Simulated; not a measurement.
# C2H6BFO: a spread of methods and bases

How do the results and run time of C2H6BFO respond when the settings are drawn wide?

Method: the settings change from run to run; program: unnamed code, Gaussian basis.

## Step 1: The molecule

An earlier PBE0-D4 in a triple-zeta def2 set relaxation fixed the geometry.

11 atoms, charge 0, spin multiplicity 1.

Atoms are counted from 1 here; the program's logs count them from 0.

Bond lengths: B1–C2 1.583 Å, B1–H6 1.192 Å, B1–H7 1.193 Å, C2–F3 1.394 Å, C2–O4 1.378 Å, C2–H8 1.101 Å, O4–C5 1.416 Å, C5–H9 1.096 Å, C5–H10 1.089 Å, C5–H11 1.093 Å. Angles: C2–B1–H6 119.5°, C2–B1–H7 119.0°, H6–B1–H7 121.4°, B1–C2–F3 112.6°, B1–C2–O4 102.8°, B1–C2–H8 115.5°, F3–C2–O4 110.5°, F3–C2–H8 104.7°, O4–C2–H8 110.9°, C2–O4–C5 114.9°, O4–C5–H9 110.6°, O4–C5–H10 107.0°, O4–C5–H11 110.8°, H9–C5–H10 109.4°, H9–C5–H11 109.5°, H10–C5–H11 109.5°.

Geometry (Å):

```xyz
11

B     0.6343    1.5941   -0.9673
C    -0.3356    0.4885   -0.3817
F    -1.1513   -0.0808   -1.3590
O     0.5398   -0.4488    0.1216
C    -0.0481   -1.4165    0.9725
H     0.9965    1.5171   -2.0999
H     1.0204    2.4648   -0.2486
H    -1.0321    0.8345    0.3974
H    -0.5425   -0.9337    1.8233
H     0.7578   -2.0522    1.3361
H    -0.7738   -2.0241    0.4260
```

## Step 2: rPW86-PBE/def2-TZVPP

Set apart from the defaults: D3(BJ) dispersion, high accuracy.

in.yaml

```yaml
crystal:
  periodic: [false, false, false]
  atoms:
    - {symbol: B, position_ang: [0.634307, 1.594136, -0.967343]}
    - {symbol: C, position_ang: [-0.335626, 0.488490, -0.381706]}
    - {symbol: F, position_ang: [-1.151286, -0.080793, -1.358951]}
    - {symbol: O, position_ang: [0.539776, -0.448769, 0.121624]}
    - {symbol: C, position_ang: [-0.048086, -1.416481, 0.972534]}
    - {symbol: H, position_ang: [0.996486, 1.517102, -2.099933]}
    - {symbol: H, position_ang: [1.020389, 2.464833, -0.248570]}
    - {symbol: H, position_ang: [-1.032111, 0.834541, 0.397424]}
    - {symbol: H, position_ang: [-0.542467, -0.933665, 1.823309]}
    - {symbol: H, position_ang: [0.757816, -2.052156, 1.336071]}
    - {symbol: H, position_ang: [-0.773797, -2.024138, 0.426041]}
basis:
  gaussian: {orbitals: def2-TZVPP}
hamiltonian: {xc: {name: rPW86-PBE}, dispersion: d3bj}
accuracy: high
output: {forces: true}
```

Launch:

```
> dft run in.yaml --threads 4 --pin off --events-out ev --progress --plain --max-ram 10444MiB
```

What it wrote, shortened:

```text
Functional definition: rPW86-PBE
  name "rPW86-PBE"
  cite "Murray, Lee & Langreth, J. Chem. Theory Comput. 5, 2754 (2009) doi:10.1021/ct900365q"
  cite "Perdew, Burke & Ernzerhof, Phys. Rev. Lett. 77, 3865 (1996) doi:10.1103/PhysRevLett.77.3865"
  parent pbe
[...]
4305 factors; integrals over basis functions are off by at most 3.4e-8 eV
[...]
mean field -7628.73326007 eV, -280.3507763665 hartree, gradient 5.0e-8 eV, S^2 0.000000; 0 other end points of the search recorded, 0 dependent functions left out
[...]
reference -7628.73327515 eV, -280.3507769205 hartree; 20, 20 occupied and 219, 219 virtual orbitals, 4305 factors
Total energy: -7628.90260432 eV, -280.3569996528 hartree
Atom 0 at     0.634307     1.594136    -0.967343 Å, force     0.095805     0.118402    -0.019919 eV/Å
Atom 1 at    -0.335626     0.488490    -0.381706 Å, force     0.197463     0.883787     0.353593 eV/Å
Atom 2 at    -1.151286    -0.080793    -1.358951 Å, force    -0.734065    -0.433599    -0.837610 eV/Å
Atom 3 at     0.539776    -0.448769     0.121624 Å, force     0.839162    -0.027630    -0.161160 eV/Å
Atom 4 at    -0.048086    -1.416481     0.972534 Å, force    -0.210861    -0.490083     0.445085 eV/Å
Atom 5 at     0.996486     1.517102    -2.099933 Å, force     0.004044     0.002002     0.023465 eV/Å
Atom 6 at     1.020389     2.464833    -0.248570 Å, force    -0.012935     0.002699    -0.026112 eV/Å
Atom 7 at    -1.032111     0.834541     0.397424 Å, force    -0.095842     0.060479     0.113101 eV/Å
Atom 8 at    -0.542467    -0.933665     1.823309 Å, force    -0.068521     0.034806     0.107114 eV/Å
Atom 9 at     0.757816    -2.052156     1.336071 Å, force     0.067584    -0.072299     0.045048 eV/Å
Atom 10 at    -0.773797    -2.024138     0.426041 Å, force    -0.081835    -0.078564    -0.042606 eV/Å
Dipole moment:    -0.037647    -0.002271     0.372126 e Å
```

Run time: 14 s. Hardware: 4 threads of INTEL XEON PLATINUM 8581C at 2.10GHz, shared host; peak memory 1.6 GiB.

Largest force 1.195 eV/Å, dipole 1.80 D.

## Step 3: PBE-QIDH/pcseg-2

Options: the search for lower states set to off.

in.yaml, as its differences from that of step 2:

```diff
@@ -15,5 +15,5 @@
 basis:
-  gaussian: {orbitals: def2-TZVPP}
-hamiltonian: {xc: {name: rPW86-PBE}, dispersion: d3bj}
-accuracy: high
+  gaussian: {orbitals: pcseg-2}
+hamiltonian: {xc: {name: PBE-QIDH}}
+scf: {lower_state_search: off}
 output: {forces: true}
```

The command is unchanged.

What it wrote, shortened:

```text
Functional definition: PBE-QIDH
  name "PBE-QIDH"
  cite "Brémond, Sancho-García, Pérez-Jiménez & Adamo, J. Chem. Phys. 141, 031101 (2014) doi:10.1063/1.4890314"
  cite "Perdew, Burke & Ernzerhof, Phys. Rev. Lett. 77, 3865 (1996) doi:10.1103/PhysRevLett.77.3865"
[...]
1378 factors; integrals over basis functions are off by at most 1.1e-3 eV
[...]
mean field -7594.67375233 eV, -279.0991125435 hartree, gradient 3.4e-6 eV, S^2 0.000000; 0 other end points of the search recorded, 0 dependent functions left out
5 core orbitals not correlated: weight in the atoms' cores, before any rotation towards them, 1.000 or more for the frozen orbitals, at most 0.000 for the correlated occupied ones
reference -7594.67376886 eV, -279.0991131507 hartree; 15, 15 occupied and 214, 214 virtual orbitals, 1378 factors
second order -27.68914402 eV of doubles, -0.00000000 eV of singles
[...]
Atom 2 at    -1.151286    -0.080793    -1.358951 Å, force     0.204881     0.108956     0.239706 eV/Å
Atom 3 at     0.539776    -0.448769     0.121624 Å, force    -0.206241     0.006396     0.054606 eV/Å
Atom 4 at    -0.048086    -1.416481     0.972534 Å, force    -0.041259    -0.017894    -0.006309 eV/Å
Atom 5 at     0.996486     1.517102    -2.099933 Å, force    -0.054642     0.003983     0.165358 eV/Å
Atom 6 at     1.020389     2.464833    -0.248570 Å, force    -0.055620    -0.134145    -0.091519 eV/Å
Atom 7 at    -1.032111     0.834541     0.397424 Å, force     0.176143    -0.110439    -0.188067 eV/Å
Atom 8 at    -0.542467    -0.933665     1.823309 Å, force     0.113772    -0.086749    -0.200103 eV/Å
Atom 9 at     0.757816    -2.052156     1.336071 Å, force    -0.174025     0.147159    -0.086998 eV/Å
Atom 10 at    -0.773797    -2.024138     0.426041 Å, force     0.162089     0.141490     0.111849 eV/Å
Dipole moment:    -0.038116     0.038117     0.399007 e Å
Checks for a lower state left out: starts, cluster_reference, orbital_swaps, neighbouring_geometries, increment
```

It took 7.5 s on 4 threads of INTEL XEON PLATINUM 8581C at 2.10GHz, shared host; peak memory 0.77 GiB.

Largest force 0.334 eV/Å, dipole 1.93 D.

## Step 4: RPBE/def2-TZVPD

This run has unrestricted orbitals.

in.yaml, as its differences from that of step 3:

```diff
@@ -15,5 +15,5 @@
 basis:
-  gaussian: {orbitals: pcseg-2}
-hamiltonian: {xc: {name: PBE-QIDH}}
-scf: {lower_state_search: off}
+  gaussian: {orbitals: def2-TZVPD}
+magnetization: {spin_polarized: true, initial_magnetization: 0}
+hamiltonian: {xc: {name: RPBE}}
 output: {forces: true}
```

Launched as before.

What it wrote, shortened:

```text
Functional definition: RPBE
  name "RPBE"
  cite "Hammer, Hansen & Nørskov, Phys. Rev. B 59, 7413 (1999) doi:10.1103/PhysRevB.59.7413"
  cite "Perdew, Burke & Ernzerhof, Phys. Rev. Lett. 77, 3865 (1996) doi:10.1103/PhysRevLett.77.3865"
[...]
1200 factors; their error is unknown
[...]
mean field -7613.51805010 eV, -279.7916277133 hartree, gradient 1.9e-5 eV, S^2 0.000000; 0 other end points of the search recorded, 0 dependent functions left out
[...]
reference -7613.51810592 eV, -279.7916297647 hartree; 20, 20 occupied and 225, 225 virtual orbitals, 1200 factors
Total energy: -7613.51810592 eV, -279.7916297647 hartree
Atom 0 at     0.634307     1.594136    -0.967343 Å, force     0.115775     0.179210    -0.043702 eV/Å
Atom 1 at    -0.335626     0.488490    -0.381706 Å, force     0.100146     0.677412     0.235516 eV/Å
Atom 2 at    -1.151286    -0.080793    -1.358951 Å, force    -0.746340    -0.401677    -0.832750 eV/Å
Atom 3 at     0.539776    -0.448769     0.121624 Å, force     0.923415    -0.076952    -0.132870 eV/Å
Atom 4 at    -0.048086    -1.416481     0.972534 Å, force    -0.180116    -0.386608     0.373021 eV/Å
Atom 5 at     0.996486     1.517102    -2.099933 Å, force     0.074919     0.000953    -0.180871 eV/Å
Atom 6 at     1.020389     2.464833    -0.248570 Å, force     0.058263     0.161241     0.100424 eV/Å
Atom 7 at    -1.032111     0.834541     0.397424 Å, force    -0.214688     0.134791     0.231479 eV/Å
Atom 8 at    -0.542467    -0.933665     1.823309 Å, force    -0.144138     0.093110     0.255378 eV/Å
Atom 9 at     0.757816    -2.052156     1.336071 Å, force     0.210089    -0.183717     0.108640 eV/Å
Atom 10 at    -0.773797    -2.024138     0.426041 Å, force    -0.197326    -0.197763    -0.114266 eV/Å
Dipole moment:    -0.030373     0.002621     0.369359 e Å
```

It took 2.7 s on 4 threads of INTEL XEON PLATINUM 8581C at 2.10GHz, shared host.

Largest force 1.188 eV/Å, dipole 1.78 D, ⟨S²⟩ 0.000.

## Step 5: wB97X/cc-pVTZ

Set apart from the defaults: density fitting with def2-universal-jkfit, the search for lower states set to light.

in.yaml, as its differences from that of step 4:

```diff
@@ -15,5 +15,5 @@
 basis:
-  gaussian: {orbitals: def2-TZVPD}
-magnetization: {spin_polarized: true, initial_magnetization: 0}
-hamiltonian: {xc: {name: RPBE}}
+  gaussian: {orbitals: cc-pVTZ, fitting: {mean_field: def2-universal-jkfit}}
+hamiltonian: {xc: {name: wB97X}}
+scf: {lower_state_search: light}
 output: {forces: true}
```

Launched as before.

What it wrote, shortened:

```text
Functional definition: wB97X
  name "wB97X"
  cite "Chai & Head-Gordon, J. Chem. Phys. 128, 084106 (2008) doi:10.1063/1.2834918"
  cite "Becke, J. Chem. Phys. 107, 8554 (1997) doi:10.1063/1.475007"
[...]
  # The coefficients of nought are those of the uniform gas.
[...]
      + exact_x_lr(omega)
[...]
      + integral(e_c_pw_opposite_spin*poly(b97_u_opposite, 1, cos1, cos2, cos3, cos4))
487 factors; integrals over basis functions are off by at most 9.7e-1 eV
487 factors; integrals over basis functions are off by at most 8.5e-7 eV
[...]
mean field -7611.70138547 eV, -279.7248665195 hartree, gradient 2.9e-5 eV, S^2 0.000000; 0 other end points of the search recorded, 0 dependent functions left out
[...]
reference -7611.70135128 eV, -279.7248652632 hartree; 20, 20 occupied and 214, 214 virtual orbitals, 487 factors
Total energy: -7611.70135128 eV, -279.7248652632 hartree
[...]
Atom 1 at    -0.335626     0.488490    -0.381706 Å, force    -0.110705     0.133618     0.155681 eV/Å
Atom 2 at    -1.151286    -0.080793    -1.358951 Å, force    -0.054952    -0.071759    -0.096839 eV/Å
Atom 3 at     0.539776    -0.448769     0.121624 Å, force     0.093143    -0.020852     0.007131 eV/Å
Atom 4 at    -0.048086    -1.416481     0.972534 Å, force    -0.036501    -0.115733     0.068348 eV/Å
Atom 5 at     0.996486     1.517102    -2.099933 Å, force    -0.014913    -0.003480     0.039968 eV/Å
Atom 6 at     1.020389     2.464833    -0.248570 Å, force    -0.007029    -0.030012    -0.021282 eV/Å
Atom 7 at    -1.032111     0.834541     0.397424 Å, force     0.048154    -0.034001    -0.037109 eV/Å
Atom 8 at    -0.542467    -0.933665     1.823309 Å, force     0.028026    -0.020431    -0.049947 eV/Å
Atom 9 at     0.757816    -2.052156     1.336071 Å, force    -0.057494     0.033768    -0.017092 eV/Å
Atom 10 at    -0.773797    -2.024138     0.426041 Å, force     0.037177     0.038858     0.026221 eV/Å
Dipole moment:    -0.045833     0.019208     0.381525 e Å
```

Run time: 3.2 s. Hardware: 4 threads of INTEL XEON PLATINUM 8581C at 2.10GHz, shared host.

Largest force 0.233 eV/Å, dipole 1.85 D.

## Step 6: PBE0-DH/def2-mTZVP

This run has the search for lower states set to off.

in.yaml, as its differences from that of step 5:

```diff
@@ -15,5 +15,5 @@
 basis:
-  gaussian: {orbitals: cc-pVTZ, fitting: {mean_field: def2-universal-jkfit}}
-hamiltonian: {xc: {name: wB97X}}
-scf: {lower_state_search: light}
+  gaussian: {orbitals: def2-mTZVP}
+hamiltonian: {xc: {name: PBE0-DH}}
+scf: {lower_state_search: off}
 output: {forces: true}
```

Same command.

What it wrote, shortened:

```text
Functional definition: PBE0-DH
  name "PBE0-DH"
  cite "Brémond & Adamo, J. Chem. Phys. 135, 024106 (2011) doi:10.1063/1.3604569"
  cite "Perdew, Burke & Ernzerhof, Phys. Rev. Lett. 77, 3865 (1996) doi:10.1103/PhysRevLett.77.3865"
[...]
1103 factors; integrals over basis functions are off by at most 9.9e-4 eV
[...]
mean field -7601.15333885 eV, -279.3372329560 hartree, gradient 7.4e-6 eV, S^2 0.000000; 0 other end points of the search recorded, 0 dependent functions left out
5 core orbitals not correlated: weight in the atoms' cores, before any rotation towards them, 1.000 or more for the frozen orbitals, at most 0.000 for the correlated occupied ones
reference -7601.15336088 eV, -279.3372337655 hartree; 15, 15 occupied and 98, 98 virtual orbitals, 1103 factors
second order -24.64177784 eV of doubles, -0.00000000 eV of singles
[...]
Atom 2 at    -1.151286    -0.080793    -1.358951 Å, force     0.064387     0.029485     0.077933 eV/Å
Atom 3 at     0.539776    -0.448769     0.121624 Å, force    -0.076967     0.001677     0.027996 eV/Å
Atom 4 at    -0.048086    -1.416481     0.972534 Å, force    -0.046669    -0.042563     0.018388 eV/Å
Atom 5 at     0.996486     1.517102    -2.099933 Å, force    -0.043553     0.009539     0.146669 eV/Å
Atom 6 at     1.020389     2.464833    -0.248570 Å, force    -0.047060    -0.111817    -0.085368 eV/Å
Atom 7 at    -1.032111     0.834541     0.397424 Å, force     0.116647    -0.065738    -0.125621 eV/Å
Atom 8 at    -0.542467    -0.933665     1.823309 Å, force     0.071192    -0.070335    -0.115154 eV/Å
Atom 9 at     0.757816    -2.052156     1.336071 Å, force    -0.110543     0.087627    -0.048500 eV/Å
Atom 10 at    -0.773797    -2.024138     0.426041 Å, force     0.102310     0.085055     0.078707 eV/Å
Dipole moment:    -0.035525     0.033179     0.400940 e Å
Checks for a lower state left out: starts, cluster_reference, orbital_swaps, neighbouring_geometries, increment
```

It took 2.8 s on 4 threads of INTEL XEON PLATINUM 8581C at 2.10GHz, shared host.

Largest force 0.184 eV/Å, dipole 1.94 D.

(Continued in part 2 of 2.)

Hardware used for the timed runs behind this: 4 threads of Intel Xeon Platinum 8581C. The machines were shared, and the program was a development build.
